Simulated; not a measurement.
**HW2Br: from a guess to a relaxed structure**

Where does this trial cell of HW2Br go when cell and atoms are let free, and does the end survive a random kick?

Computed with an electronic-structure code (DFT PBE, scalar-relativistic, plane waves, PAW, unless a step's input says otherwise).

2 further runs of the same task are left out: 2 set aside as unsound or not needed.

## 1. The system as given

The structure is hexagonal, space group P-6m2 (No. 187). Conventional cell: a = 3.183 Å, b = 3.183 Å, c = 8.062 Å, α = 90.00°, β = 90.00°, γ = 120.00°. H (site symmetry -6m2) has 6 W at 2.39 Å as nearest neighbours. W (site symmetry 3m) has 3 H at 2.39 Å and 1 W at 3.06 Å and 3 Br at 3.10 Å as nearest neighbours. Br (site symmetry -6m2) is surrounded by 6 W at 3.10 Å and 6 Br at 3.18 Å.

Coordinates:

```cif
data_structure
_symmetry_space_group_name_H-M 'P-6m2'
_symmetry_Int_Tables_number 187
_cell_length_a 3.1826
_cell_length_b 3.1826
_cell_length_c 8.0620
_cell_angle_alpha 90.000
_cell_angle_beta 90.000
_cell_angle_gamma 120.000
_cell_volume 70.72
loop_
_atom_site_label
_atom_site_type_symbol
_atom_site_symmetry_multiplicity
_atom_site_Wyckoff_symbol
_atom_site_fract_x
_atom_site_fract_y
_atom_site_fract_z
_atom_site_occupancy
H1 H 1 a 0.00000 0.00000 0.00000 1
W1 W 2 i 0.66667 0.33333 0.18978 1
Br1 Br 1 b 0.00000 0.00000 0.50000 1
```

Recipe of the guess: species swapped into a database cell of TaInSe2 (P-6m2, No. 187), with H on the Ta sites, Br on the In sites and W on the Se sites. The dimensions are guesses.

## 2. Probe: one point on a coarse mesh

File input.yaml:

```yaml
crystal:
  lattice:
    - [3.18261082, 0.0, 0.0]
    - [-1.59130541, 2.75622182, 0.0]
    - [0.0, 0.0, 8.06195225]
  atoms:
    - { symbol: H, position: [0.0, 0.0, 0.0] }
    - { symbol: W, position: [0.66666667, 0.33333333, 0.18978138] }
    - { symbol: W, position: [0.66666667, 0.33333333, 0.81021862] }
    - { symbol: Br, position: [0.0, 0.0, 0.5] }
basis:
  ecutwfc: 420
kpoints:
  mp_grid: { grid: [6, 6, 2] }
hamiltonian:
  xc: pbe
scf:
  occupations: { method: gaussian, width: 0.1 }
  lower_state_search: "off"
output:
  forces: true
  stress: true
  eigenvalues: true
```

Launch:

```console
dft run input.yaml --threads 1 --pin off --max-ram 2560MiB --backend cpu --events-out ev --progress --plain --runs-dir out
```

Standard output, shortened:

```text
[...]
SCF converged after 7 iterations
Free energy (F): -23562.932129 eV
[...]
E sigma→0 (E₀):  -23562.915085 eV
Entropy (-TS):   -0.034087 eV (-8.522 meV/atom)
Fermi energy:    12.257784 eV
[...]
--- Forces (eV/Å), atoms counted from 1 ---
  atom   1  H      0.00000000    -0.00000000     0.00000000
  atom   2  W      0.00000000    -0.00000000    -2.28304357
  atom   3  W     -0.00000000    -0.00000000     2.28304357
  atom   4  Br     0.00000000     0.00000000     0.00000000
[...]
--- Stress (GPa, compression-positive) ---
      -22.105272      -0.000000       0.000000
        0.000000     -22.105272       0.000000
        0.000000       0.000000     -29.360248
  P = ⅓ Tr σ = -24.5236 GPa (-245.236 kbar)
--- Band table (eV; the first three rows and the last of 14) ---
  k-point 0: bands = ["-62.3387", "-62.3322", "-26.6635", "-26.5175", "-26.2762", "-26.2762", "-26.2643", "-26.2643", "-4.7035", "4.2450", "5.0655", "8.8035", "9.3274", "11.0678", "11.0678", "11.9217", "11.9217", "12.0176", "12.0176", "13.1323", "13.2684", "13.2684"]
[...]
```

It took 1.4 s on 1 thread of Intel Xeon Platinum 8488C (Sapphire Rapids), shared host; peak memory 0.39 GiB.

The probe gives pressure -24.5 GPa, largest force 2.28 eV/Å, gap on this mesh none (metal). A guess like this is first relaxed loosely on the coarse mesh.

## 3. Rough relaxation on the coarse mesh

input.yaml, as its differences from that of step 2:

```diff
@@ -23 +23,6 @@
   eigenvalues: true
+relax:
+  adjacent_minimum: "off"
+  f_tol: 0.04
+  max_steps: 70
+  cell: { stress_tol: 0.4 }
```

Launch:

```console
dft run input.yaml --threads 1 --pin off --max-ram 2560MiB --backend cpu --events-out ev --progress --plain --runs-dir out
```

Standard output:

```text
Warning: RAYON_NUM_THREADS=1 ignored (pool sized by the plan → 1); use --threads N
Engine: dft, x86_64-unknown-linux-gnu
Pseudopotentials: kind: paw
Pseudopotential: H, paw, valence charge 1, recommended cutoff 420 eV (normal), H.paw
Pseudopotential: W, paw, valence charge 14, recommended cutoff 420 eV (normal), W.paw
Pseudopotential: Br, paw, valence charge 7, recommended cutoff 420 eV (normal), Br.paw
Functional definition: PBE
  parameter kappa = 0.804
  parameter beta = 0.06672455060314922
  exchange = pbe_x(kappa = kappa, mu = beta*pi^2/3)
  correlation = pbe_c(beta = beta)
Crystal: 4 atoms, lattice volume = 70.719 Å³
Basis set: ecut = 420 eV, 1419 PW (Γ), exchange–correlation on 48×48×108 points (8 copies of the dense FFT grid, shifted against one another)
Bands: 22, of which v1, the nominal top of the filled ones, is band 18 counted from 1 (17 counted from 0)
Symmetry: 12 space group operations
Space group: P-6m2 (ITA 187), of the structure as read, at distance tolerance 4.1e-5 Å
k-points: 14 of 72 (time reversal used)
Non-local potential: H, projectors of the file, l = 0: 2, l = 1: 1
Non-local potential: W, projectors of the file, l = 0: 3, l = 1: 2, l = 2: 2, l = 3: 1
Non-local potential: Br, projectors of the file, l = 0: 2, l = 1: 2, l = 2: 2
PAW form: soft (Blöchl's): semilocal exchange-correlation on the pseudo side does not see the compensation charge
PAW one-centre angular grid: H, 110 points (default); XC on 64 Gauss nodes
PAW one-centre angular grid: W, 590 points (default); XC on 64 Gauss nodes
PAW one-centre angular grid: Br, 110 points (default); XC on 64 Gauss nodes
Initial density: superposition of atomic densities (neutral atoms: chi_scale 0, normalization atom), corrected by the library's trained network
Initial wavefunctions: pseudopotential atomic-orbital guess
Functional: x = pbe(κ = 0.804, μ = 0.2195149727645171), c = pbe(β = 0.06672455060314922)
SCF iter   1: F=—  HF=-23562.936486 eV  |F-HF|=—  |Δ(HF+E_count)|=         —  Δρ=5.66e-3  dr2=6.10e-2  ethr=1.77e-3  ⟨swp⟩=5.5  Hψ=1355  notcnv=0
preconditioner: auto → Kerker (q_TF=auto, 2.438 Å⁻¹)  [metal: Δε(μ)=0.058 eV  Ē_g=5.228 eV  σ=0.100 eV  W_gap=0.32  n_scr=24 (ndim 8)  ℏωp=19.7 eV  f_vac=0.000  D(μ)=7.23/eV (n_scr^D=94)]
SCF iter   2: F=—  HF=-23562.934134 eV  |F-HF|=—  |Δ(HF+E_count)|=   2.35e-3  Δρ=3.44e-3  dr2=2.63e-2  ethr=1.69e-4  ⟨swp⟩=1.2  Hψ=423  notcnv=0
SCF iter   3: F=—  HF=-23562.932228 eV  |F-HF|=—  |Δ(HF+E_count)|=   1.91e-3  Δρ=5.92e-4  dr2=4.87e-4  ethr=7.30e-5  ⟨swp⟩=2.0  Hψ=405  notcnv=0
SCF iter   4: F=—  HF=-23562.932126 eV  |F-HF|=—  |Δ(HF+E_count)|=   1.02e-4  Δρ=1.41e-4  dr2=5.21e-5  ethr=1.35e-6  ⟨swp⟩=2.1  Hψ=435  notcnv=0
SCF iter   5: F=—  HF=-23562.932128 eV  |F-HF|=—  |Δ(HF+E_count)|=   2.48e-6  Δρ=5.34e-5  dr2=3.22e-6  ethr=1.45e-7  ⟨swp⟩=2.0  Hψ=413  notcnv=0
SCF iter   6: F=—  HF=-23562.932129 eV  |F-HF|=—  |Δ(HF+E_count)|=   2.25e-7  Δρ=1.25e-5  dr2=1.63e-7  ethr=8.93e-9  ⟨swp⟩=2.1  Hψ=429  notcnv=0
SCF iter   7: F=-23562.932129 eV  HF=-23562.932129 eV  |F-HF|=2.00e-10  |Δ(HF+E_count)|=   2.89e-8  Δρ=2.18e-6  dr2=4.00e-9  ethr=2.78e-10  ⟨swp⟩=6.5  Hψ=1353  notcnv=0
SCF 1 converged in 7 iterations: F = -23562.932129 eV  dr2 = 4.00e-9
relax step   1: F+E_penalty+E_count = -23562.93212874 eV  Δ(F+E_penalty+E_count) = +0.000e0 eV  max|allowed force component| = 2.283e0 eV/Å  Δτ_max = 0.0000 Å  P = -24.524 GPa  Ω = 70.719 Å³  (7 SCF iters, dr2 threshold 1.00e-7 eV, accepted)
Crystal: 4 atoms, lattice volume = 62.415 Å³
Basis set: ecut = 420 eV, 1225 PW (Γ), exchange–correlation on 48×48×108 points (8 copies of the dense FFT grid, shifted against one another)
Initial density: handed on by an earlier stage of this run
Initial wavefunctions: those handed on with the density
SCF iter   1: F=—  HF=-23565.044023 eV  |F-HF|=—  |Δ(HF+E_count)|=         —  Δρ=2.96e-2  dr2=3.37e0  ethr=3.10e-3  ⟨swp⟩=6.9  Hψ=1430  notcnv=0
preconditioner: auto → Kerker (q_TF=auto, 2.489 Å⁻¹)  [metal: Δε(μ)=0.023 eV  Ē_g=5.767 eV  σ=0.100 eV  W_gap=0.13  n_scr=12 (ndim 8)  ℏωp=21.0 eV  f_vac=0.000  D(μ)=2.37/eV (n_scr^D=24)]
SCF iter   2: F=—  HF=-23564.831028 eV  |F-HF|=—  |Δ(HF+E_count)|=   2.13e-1  Δρ=1.79e-2  dr2=1.52e0  ethr=3.10e-3  ⟨swp⟩=1.0  Hψ=420  notcnv=0
SCF iter   3: F=—  HF=-23564.653831 eV  |F-HF|=—  |Δ(HF+E_count)|=   1.77e-1  Δρ=4.21e-3  dr2=4.99e-2  ethr=3.10e-3  ⟨swp⟩=2.0  Hψ=451  notcnv=0
SCF iter   4: F=—  HF=-23564.646173 eV  |F-HF|=—  |Δ(HF+E_count)|=   7.66e-3  Δρ=1.36e-3  dr2=2.99e-3  ethr=1.39e-4  ⟨swp⟩=1.4  Hψ=428  notcnv=0
SCF iter   5: F=—  HF=-23564.645643 eV  |F-HF|=—  |Δ(HF+E_count)|=   5.29e-4  Δρ=3.69e-4  dr2=8.28e-5  ethr=8.30e-6  ⟨swp⟩=2.0  Hψ=421  notcnv=0
SCF iter   6: F=—  HF=-23564.645647 eV  |F-HF|=—  |Δ(HF+E_count)|=   3.68e-6  Δρ=8.03e-5  dr2=4.48e-6  ethr=2.30e-7  ⟨swp⟩=2.0  Hψ=423  notcnv=0
SCF iter   7: F=-23564.645648 eV  HF=-23564.645648 eV  |F-HF|=1.51e-8  |Δ(HF+E_count)|=   7.94e-7  Δρ=1.40e-5  dr2=1.21e-7  ethr=1.11e-9  ⟨swp⟩=8.1  Hψ=1533  notcnv=0
SCF 2 converged in 7 iterations: F = -23564.645648 eV  dr2 = 1.21e-7
relax step   2: F+E_penalty+E_count = -23564.64564761 eV  Δ(F+E_penalty+E_count) = -1.714e0 eV  max|allowed force component| = 1.611e0 eV/Å  Δτ_max = 0.1455 Å  P = -12.844 GPa  Ω = 62.415 Å³  energy of the carried Pulay correction = +2.646e-3 eV  (7 SCF iters, dr2 threshold 4.00e-7 eV, accepted)
Crystal: 4 atoms, lattice volume = 58.305 Å³
Basis set: ecut = 420 eV, 1105 PW (Γ), exchange–correlation on 48×48×108 points (8 copies of the dense FFT grid, shifted against one another)
SCF iter   1: F=—  HF=-23565.334527 eV  |F-HF|=—  |Δ(HF+E_count)|=         —  Δρ=3.70e-2  dr2=3.03e0  ethr=3.10e-3  ⟨swp⟩=7.4  Hψ=1555  notcnv=0
preconditioner: auto → Kerker (q_TF=auto, 2.518 Å⁻¹)  [metal: Δε(μ)=0.015 eV  Ē_g=6.526 eV  σ=0.100 eV  W_gap=0.09  n_scr=10 (ndim 8)  ℏωp=21.7 eV  f_vac=0.000  D(μ)=2.74/eV (n_scr^D=24)]
SCF iter   2: F=—  HF=-23565.014179 eV  |F-HF|=—  |Δ(HF+E_count)|=   3.20e-1  Δρ=2.16e-2  dr2=1.29e0  ethr=3.10e-3  ⟨swp⟩=1.9  Hψ=466  notcnv=0  defer=2
SCF iter   3: F=—  HF=-23564.834086 eV  |F-HF|=—  |Δ(HF+E_count)|=   1.80e-1  Δρ=7.16e-3  dr2=7.68e-2  ethr=3.10e-3  ⟨swp⟩=2.1  Hψ=447  notcnv=0  defer=2
SCF iter   4: F=—  HF=-23564.823228 eV  |F-HF|=—  |Δ(HF+E_count)|=   1.09e-2  Δρ=5.83e-3  dr2=4.54e-2  ethr=2.13e-4  ⟨swp⟩=2.4  Hψ=608  notcnv=0
SCF iter   5: F=—  HF=-23564.814688 eV  |F-HF|=—  |Δ(HF+E_count)|=   8.54e-3  Δρ=8.02e-4  dr2=1.66e-3  ethr=1.26e-4  ⟨swp⟩=2.1  Hψ=398  notcnv=0
SCF iter   6: F=—  HF=-23564.814440 eV  |F-HF|=—  |Δ(HF+E_count)|=   2.48e-4  Δρ=2.79e-4  dr2=8.52e-5  ethr=4.61e-6  ⟨swp⟩=2.1  Hψ=417  notcnv=0
SCF iter   7: F=—  HF=-23564.814420 eV  |F-HF|=—  |Δ(HF+E_count)|=   2.00e-5  Δρ=5.18e-5  dr2=4.25e-6  ethr=2.37e-7  ⟨swp⟩=2.3  Hψ=465  notcnv=0
SCF iter   8: F=-23564.814420 eV  HF=-23564.814420 eV  |F-HF|=3.00e-8  |Δ(HF+E_count)|=   1.07e-7  Δρ=1.34e-5  dr2=1.13e-7  ethr=1.11e-9  ⟨swp⟩=6.4  Hψ=1663  notcnv=0
the search or the solves at the SCF's close seem to have found levels that the self-consistency loop had missed (the run counts 1). By its estimate they hold under 1e-12 electrons; where the run keeps them, the occupations were computed again with them
SCF 3 converged in 8 iterations: F = -23564.814420 eV  dr2 = 1.13e-7
relax step   3: F+E_penalty+E_count = -23564.81441991 eV  Δ(F+E_penalty+E_count) = -1.688e-1 eV  max|allowed force component| = 2.739e0 eV/Å  Δτ_max = 0.1218 Å  P = +5.316 GPa  Ω = 58.305 Å³  energy of the carried Pulay correction = +4.082e-3 eV  (8 SCF iters, dr2 threshold 4.00e-7 eV, accepted)
[... 13 lines left out ...]
relax step   4: F+E_penalty+E_count = -23565.00801436 eV  Δ(F+E_penalty+E_count) = -1.936e-1 eV  max|allowed force component| = 6.273e-1 eV/Å  Δτ_max = 0.1202 Å  P = -0.857 GPa  Ω = 57.512 Å³  energy of the carried Pulay correction = +4.370e-3 eV  (8 SCF iters, dr2 threshold 4.00e-7 eV, accepted)
[... 11 lines left out ...]
relax step   5: F+E_penalty+E_count = -23565.02342209 eV  Δ(F+E_penalty+E_count) = -1.541e-2 eV  max|allowed force component| = 1.958e-1 eV/Å  Δτ_max = 0.0194 Å  P = -0.279 GPa  Ω = 57.698 Å³  energy of the carried Pulay correction = +4.302e-3 eV  (6 SCF iters, dr2 threshold 4.00e-7 eV, accepted)
[... 11 lines left out ...]
relax step   6: F+E_penalty+E_count = -23565.02710158 eV  Δ(F+E_penalty+E_count) = -3.679e-3 eV  max|allowed force component| = 1.003e-1 eV/Å  Δτ_max = 0.0082 Å  P = +0.210 GPa  Ω = 57.755 Å³  energy of the carried Pulay correction = +4.281e-3 eV  (6 SCF iters, dr2 threshold 4.00e-7 eV, accepted)
[... 11 lines left out ...]
relax step   7: F+E_penalty+E_count = -23565.02774082 eV  Δ(F+E_penalty+E_count) = -6.392e-4 eV  max|allowed force component| = 2.244e-3 eV/Å  Δτ_max = 0.0056 Å  P = +0.078 GPa  Ω = 57.717 Å³  energy of the carried Pulay correction = +4.295e-3 eV  (6 SCF iters, dr2 threshold 4.00e-7 eV, accepted)
Basis set: ecut = 420 eV, 1115 PW (Γ), exchange–correlation on 48×48×96 points (8 copies of the dense FFT grid, shifted against one another)
Initial wavefunctions: pseudopotential atomic-orbital guess (no wavefunctions were taken with the density)
iter 1 solved again at ethr=4.12e-8 eV; its pass at ethr=3.10e-3 eV (dr2=1.48e-5 eV) is discarded
SCF iter   1: F=—  HF=-23565.024362 eV  |F-HF|=—  |Δ(HF+E_count)|=         —  Δρ=3.48e-4  dr2=8.92e-6  ethr=4.12e-8  ⟨swp⟩=4.3  Hψ=2480  notcnv=0
preconditioner: auto → Kerker (q_TF=auto, 2.522 Å⁻¹)  [metal: Δε(μ)=0.021 eV  Ē_g=6.706 eV  σ=0.100 eV  W_gap=0.12  n_scr=10 (ndim 8)  ℏωp=21.9 eV  f_vac=0.000  D(μ)=3.58/eV (n_scr^D=36)]
SCF iter   2: F=—  HF=-23565.024371 eV  |F-HF|=—  |Δ(HF+E_count)|=   8.94e-6  Δρ=1.86e-4  dr2=2.47e-6  ethr=2.48e-8  ⟨swp⟩=1.9  Hψ=330  notcnv=0
SCF iter   3: F=—  HF=-23565.024374 eV  |F-HF|=—  |Δ(HF+E_count)|=   2.55e-6  Δρ=6.46e-6  dr2=1.04e-8  ethr=6.85e-9  ⟨swp⟩=3.0  Hψ=599  notcnv=0
iter 4 did not close the SCF: its close was put off for the readings that it lacked (scf_convergence_deferred on its scf_iter line)
SCF iter   4: F=-23565.024374 eV  HF=-23565.024374 eV  |F-HF|=1.49e-10  |Δ(HF+E_count)|=   3.00e-9  Δρ=1.19e-6  dr2=5.45e-10  ethr=2.88e-11  ⟨swp⟩=2.1  Hψ=420  notcnv=0
iter 5 did not close the SCF: its close was put off for the readings that it lacked (scf_convergence_deferred on its scf_iter line)
SCF iter   5: F=-23565.024374 eV  HF=-23565.024374 eV  |F-HF|=1.46e-11  |Δ(HF+E_count)|=  6.55e-11  Δρ=1.66e-7  dr2=1.33e-11  ethr=1.51e-12  ⟨swp⟩=2.1  Hψ=432  notcnv=0
SCF iter   6: F=-23565.024374 eV  HF=-23565.024374 eV  |F-HF|=7.28e-12  |Δ(HF+E_count)|=  3.64e-12  Δρ=3.46e-8  dr2=5.00e-13  ethr=1.00e-12  ⟨swp⟩=2.9  Hψ=955  notcnv=0
SCF 8 converged in 6 iterations: F = -23565.024374 eV  dr2 = 5.00e-13
relax step   8: F+E_penalty+E_count = -23565.02437359 eV  Δ(F+E_penalty+E_count) = +3.367e-3 eV  max|allowed force component| = 7.101e-4 eV/Å  Δτ_max = 0.0000 Å  P = +0.060 GPa  Ω = 57.717 Å³  stress off target by 1.14e-1 GPa  SCF on the basis re-selected at this cell (its energy is not comparable with the rows above)  (6 SCF iters)
basis re-selected at this cell: Δ(F+E_penalty+E_count) = +3.367e-3 eV, ΔP = -0.018 GPa vs the last step (what re-selecting the basis moved, of the pressure what is left beyond the Pulay correction that the steps carried, after the strain that the cell walked since its last selection, with what the two solves' SCF thresholds leave and, on support functions, any second-order correction that the steps lacked; it is no measure of the basis error at this ecutwfc). The dense FFT grid was sized anew with the basis: this SCF ran on 24×24×48 points, the steps before it on 24×24×54, so part of this shift can come from that change (see relax.cell in the input reference). This SCF's stress stands 1.14e-1 GPa from its target on what of the cell is left free (relax.cell.stress_tol is 4.00e-1 GPa) and its largest allowed force component is 7.10e-4 eV/Å (relax.f_tol is 4.00e-2 eV/Å): within both
SCF converged after 6 iterations
Free energy (F): -23565.024374 eV
Harris-Foulkes:  -23565.024374 eV  (|F-HF|=7.28e-12)
Internal energy: -23565.006472 eV  (E = F + TS)
E sigma→0 (E₀):  -23565.015423 eV
Entropy (-TS):   -0.017902 eV (-4.475 meV/atom)
Fermi energy:    15.891955 eV
--- Per-component energies (eV) ---
  E_band       = -279.385282
  E_kinetic    = 1045.762566
  E_local      = -2075.995987  (includes V_loc(G=0)·N_el)
  E_nonlocal   = 78.432879
  E_hartree    = 762.898205
  E_xc         = -804.633901
  E_vxc        = -589.626162  (∫ρ·V_xc dr)
  E_paw        = -19373.573742  (= ΣΔE_a)
  E_vpaw       = -263.753885  (= ΣTr[D̂ρ^β])
  E_aug_tail   = -0.001095  (compensation charges beyond the density's cutoff)
  E_ewald      = -3197.895396
  E_smearing   = -0.017902  (= −TS)
  E_closure    = 0.000000  (closes the sum)
  Σ components = -23565.024374   (vs F -23565.024374, Δ=0.00e0)
--- Forces (eV/Å), atoms counted from 1 ---
  atom   1  H      0.00000000    -0.00000000     0.00000000
  atom   2  W     -0.00000000    -0.00000000    -0.00071009
  atom   3  W      0.00000000    -0.00000000     0.00071009
  atom   4  Br     0.00000000     0.00000000    -0.00000000
  max |Σ_I F_I| component: 1.18e-16 eV/Å
--- Stress (GPa, compression-positive) ---
        0.033191       0.000000       0.000000
        0.000000       0.033191       0.000000
        0.000000       0.000000       0.113774
  P = ⅓ Tr σ = 0.0601 GPa (0.601 kbar)
--- Band table (eV; the first three rows and the last of 14) ---
  k-point 0: bands = ["-58.0408", "-57.8936", "-23.0293", "-22.0890", "-22.0890", "-21.9247", "-21.9247", "-21.6197", "-2.0774", "6.5866", "7.8593", "12.7284", "13.1253", "14.2733", "14.2733", "15.2490", "15.2490", "15.8844", "15.8844", "16.4677", "16.4677", "17.1347"]
  k-point 1: bands = ["-58.0408", "-57.8936", "-23.0272", "-22.0889", "-22.0889", "-21.9248", "-21.9248", "-21.6227", "-2.0424", "5.8431", "9.5889", "11.0144", "13.1777", "14.5899", "14.5899", "14.8903", "14.8903", "15.9050", "15.9050", "16.3313", "16.3313", "18.9963"]
  k-point 2: bands = ["-58.0341", "-57.8872", "-23.0100", "-22.2037", "-22.1159", "-22.0293", "-21.9498", "-21.6071", "-1.7116", "7.1106", "8.3425", "12.2400", "13.2207", "13.3824", "14.0023", "14.3497", "15.1820", "15.3446", "15.4250", "16.5733", "16.6510", "18.5835"]
  k-point 13: bands = ["-58.0106", "-57.8648", "-22.9404", "-22.4103", "-22.3945", "-22.2163", "-22.2085", "-21.5650", "0.0415", "8.7137", "9.4510", "9.5204", "10.1466", "12.4163", "13.4012", "14.0604", "15.0128", "15.6911", "17.1272", "17.5851", "18.2253", "19.3909"]
--- Relaxed structure (7 steps of the walk, 7 accepted, 1 SCFs on fresh bases) ---
  F+E_penalty+E_count = -23565.02437359 eV   max|allowed force component| = 7.101e-4 eV/Å   (the final SCF, on the basis selected at the relaxed cell)
  cell:  # Å, volume = 57.7166 Å³
    - [3.0724041107419273, -6.917006128628007e-34, 9.357166022379349e-18]
    - [-1.5362020553709637, 2.6607800105942463, -4.678583011189674e-18]
    - [2.3702874759378478e-17, -5.006183941487043e-34, 7.060140566633113]
  atoms:
    - { symbol: H, position: [-9.251858607474692e-18, -1.8503717008154234e-17, 1.075870596961676e-19] }
    - { symbol: W, position: [0.6666666666666666, 0.33333333333333337, 0.1688131192112382] }
    - { symbol: W, position: [0.6666666666666666, 0.33333333333333337, 0.8311868807887616] }
    - { symbol: Br, position: [-9.251858607474695e-18, -1.8503717008154234e-17, 0.5] }
```

It took 13 s on 1 thread of Intel Xeon Platinum 8488C (Sapphire Rapids), shared host; peak memory 0.41 GiB.

Step by step:

| step | E - E(step 1) (eV/cell) | largest force component (eV/Å) | pressure (GPa) | volume (Å³) |
| --- | --- | --- | --- | --- |
| 1 | 0.0000 | 2.2830 | -24.52 | 70.72 |
| 2 | -1.7135 | 1.6109 | -12.84 | 62.41 |
| 3 | -1.8823 | 2.7391 | 5.32 | 58.30 |
| 4 | -2.0759 | 0.6273 | -0.86 | 57.51 |
| 5 | -2.0913 | 0.1958 | -0.28 | 57.70 |
| 6 | -2.0950 | 0.1003 | 0.21 | 57.75 |
| 7 | -2.0956 | 0.0022 | 0.08 | 57.72 |
| 8 | -2.0922 | 0.0007 | 0.06 | 57.72 |

Step 1 is the start. Step 8 repeats the geometry before it on a plane-wave basis chosen anew for that cell, so its energy need not be comparable with the rows above.

|  | before | after | change |
| --- | --- | --- | --- |
| a (Å) | 3.183 | 3.072 | -3.5 % |
| b (Å) | 3.183 | 3.072 | -3.5 % |
| c (Å) | 8.062 | 7.060 | -12.4 % |
| volume (Å³/atom) | 17.68 | 14.43 | -18.4 % |
| shortest distance (Å) | 2.391 | 2.137 | -10.6 % |
| space group (0.01 Å) | P-6m2 | P-6m2 | same |

The run keeps the 12 symmetry operations of the start, so it could not have lowered the symmetry.

## 4. Another rough relaxation

The end of the coarse run is made exact in the group found at a tolerance of 0.06 Å and reduced to its primitive cell.

File input.yaml:

```yaml
crystal:
  lattice:
    - [3.0724041107, 0.0, 0.0]
    - [-1.5362020554, 2.6607800106, 0.0]
    - [0.0, 0.0, 7.0601405666]
  atoms:
    - { symbol: H, position: [0.0, 0.0, 0.0] }
    - { symbol: W, position: [0.6666666667, 0.3333333333, 0.1688131192] }
    - { symbol: W, position: [0.6666666667, 0.3333333333, 0.8311868808] }
    - { symbol: Br, position: [0.0, 0.0, 0.5] }
basis:
  ecutwfc: 420
kpoints:
  mp_grid: { grid: [6, 6, 4] }
hamiltonian:
  xc: pbe
scf:
  occupations: { method: gaussian, width: 0.1 }
  lower_state_search: "off"
output:
  forces: true
  stress: true
  eigenvalues: true
relax:
  adjacent_minimum: "off"
  f_tol: 0.04
  max_steps: 70
  cell: { stress_tol: 0.4 }
```

Launch:

```console
dft run input.yaml --threads 1 --pin off --max-ram 2560MiB --backend cpu --events-out ev --progress --plain --runs-dir out
```

Standard output, shortened:

```text
[...]
relax step   5: F+E_penalty+E_count = -23565.08155121 eV  Δ(F+E_penalty+E_count) = +3.368e-5 eV  max|allowed force component| = 1.823e-2 eV/Å  Δτ_max = 0.0000 Å  P = +0.038 GPa  Ω = 57.626 Å³  stress off target by 7.80e-2 GPa  SCF on the basis re-selected at this cell (its energy is not [...]
SCF converged after 7 iterations
Free energy (F): -23565.081551 eV
[...]
E sigma→0 (E₀):  -23565.075944 eV
[...]
    - [-1.527381950882671, 2.6455031414350545, -2.0907478786457533e-19]
    - [-6.86101275477263e-33, -5.547611547723581e-19, 7.130657431076349]
  atoms:
    - { symbol: H, position: [-2.775557561562892e-17, -1.688539988496936e-33, 1.8072283067460247e-34] }
    - { symbol: W, position: [0.6666666666666666, 0.3333333333333333, 0.16824684614057148] }
    - { symbol: W, position: [0.6666666666666666, 0.3333333333333333, 0.8317531538594285] }
    - { symbol: Br, position: [-2.7755575615628914e-17, -2.262967684655002e-33, 0.49999999999999994] }
```

It took 9.8 s on 1 thread of Intel Xeon Platinum 8488C (Sapphire Rapids), shared host; peak memory 0.42 GiB.

[end of part 1 of 4]
